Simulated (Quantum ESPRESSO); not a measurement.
Crystal: LiRh.

```
Rh Li
1.0
     2.65230    0.00000    0.00000
    -1.32615    2.29696    0.00000
     0.00000    0.00000    4.32660
Rh Li
1 1
Direct
  0.66667 0.33333 0.00000
  0.00000 0.00000 0.50000
```

The cell comes from a database or a generator and needn't be the stable form of this composition.

| Quantity | Value |
| --- | --- |
| Program | Quantum ESPRESSO 7.5 |
| Task | single point |
| Functional | PBEsol |
| Potentials or basis | GBRV 1.5 PBEsol |
| Cutoff | 612 eV |
| Density cutoff | 4898 eV |
| k mesh | 11 × 11 × 6 |
| Occupations | fermi-dirac, width 0.05 eV |
| Spin | no spin polarisation |

On this cell: pressure -2.6 GPa; largest force under 0.003 eV/Å; band gap on the k mesh none (metal or under the smearing width).

The same run follows on a disturbed copy (atoms moved at random, drawn with an rms of 0.05 Å):

```
Rh Li
1.0
     2.65230    0.00000    0.00000
    -1.32615    2.29696    0.00000
     0.00000    0.00000    4.32660
Rh Li
1 1
Direct
  0.69201 0.34580 0.99938
  0.00040 0.99424 0.49168
```

Q: What does the disturbed cell give?

A: The energy (extrapolated to zero smearing) moves by +1.9 meV/atom; pressure -2.6 GPa; largest force 0.151 eV/Å; band gap on the k mesh none (metal or under the smearing width).

Forces on the atoms (eV/Å):
```
Rh  -0.030 -0.033 -0.144
Li   0.030  0.033  0.144
```

Stress tensor (GPa, compression positive):
```
-3.92 -0.37  0.03
-0.37 -3.21  0.04
 0.03  0.04 -0.54
```

Of two timed runs behind this (PBEsol single point; inputs of 2 atoms), the shorter took 8.7 s of wall time and the longer 19 s, on 2 MPI ranks of AMD EPYC 9R45 (Zen 5). Launch command of the longer: `OMP_NUM_THREADS=1 mpirun -n 2 pw.x -nk 2 -in pw.in > pw.out`. The hosts were shared, so the times are rough.
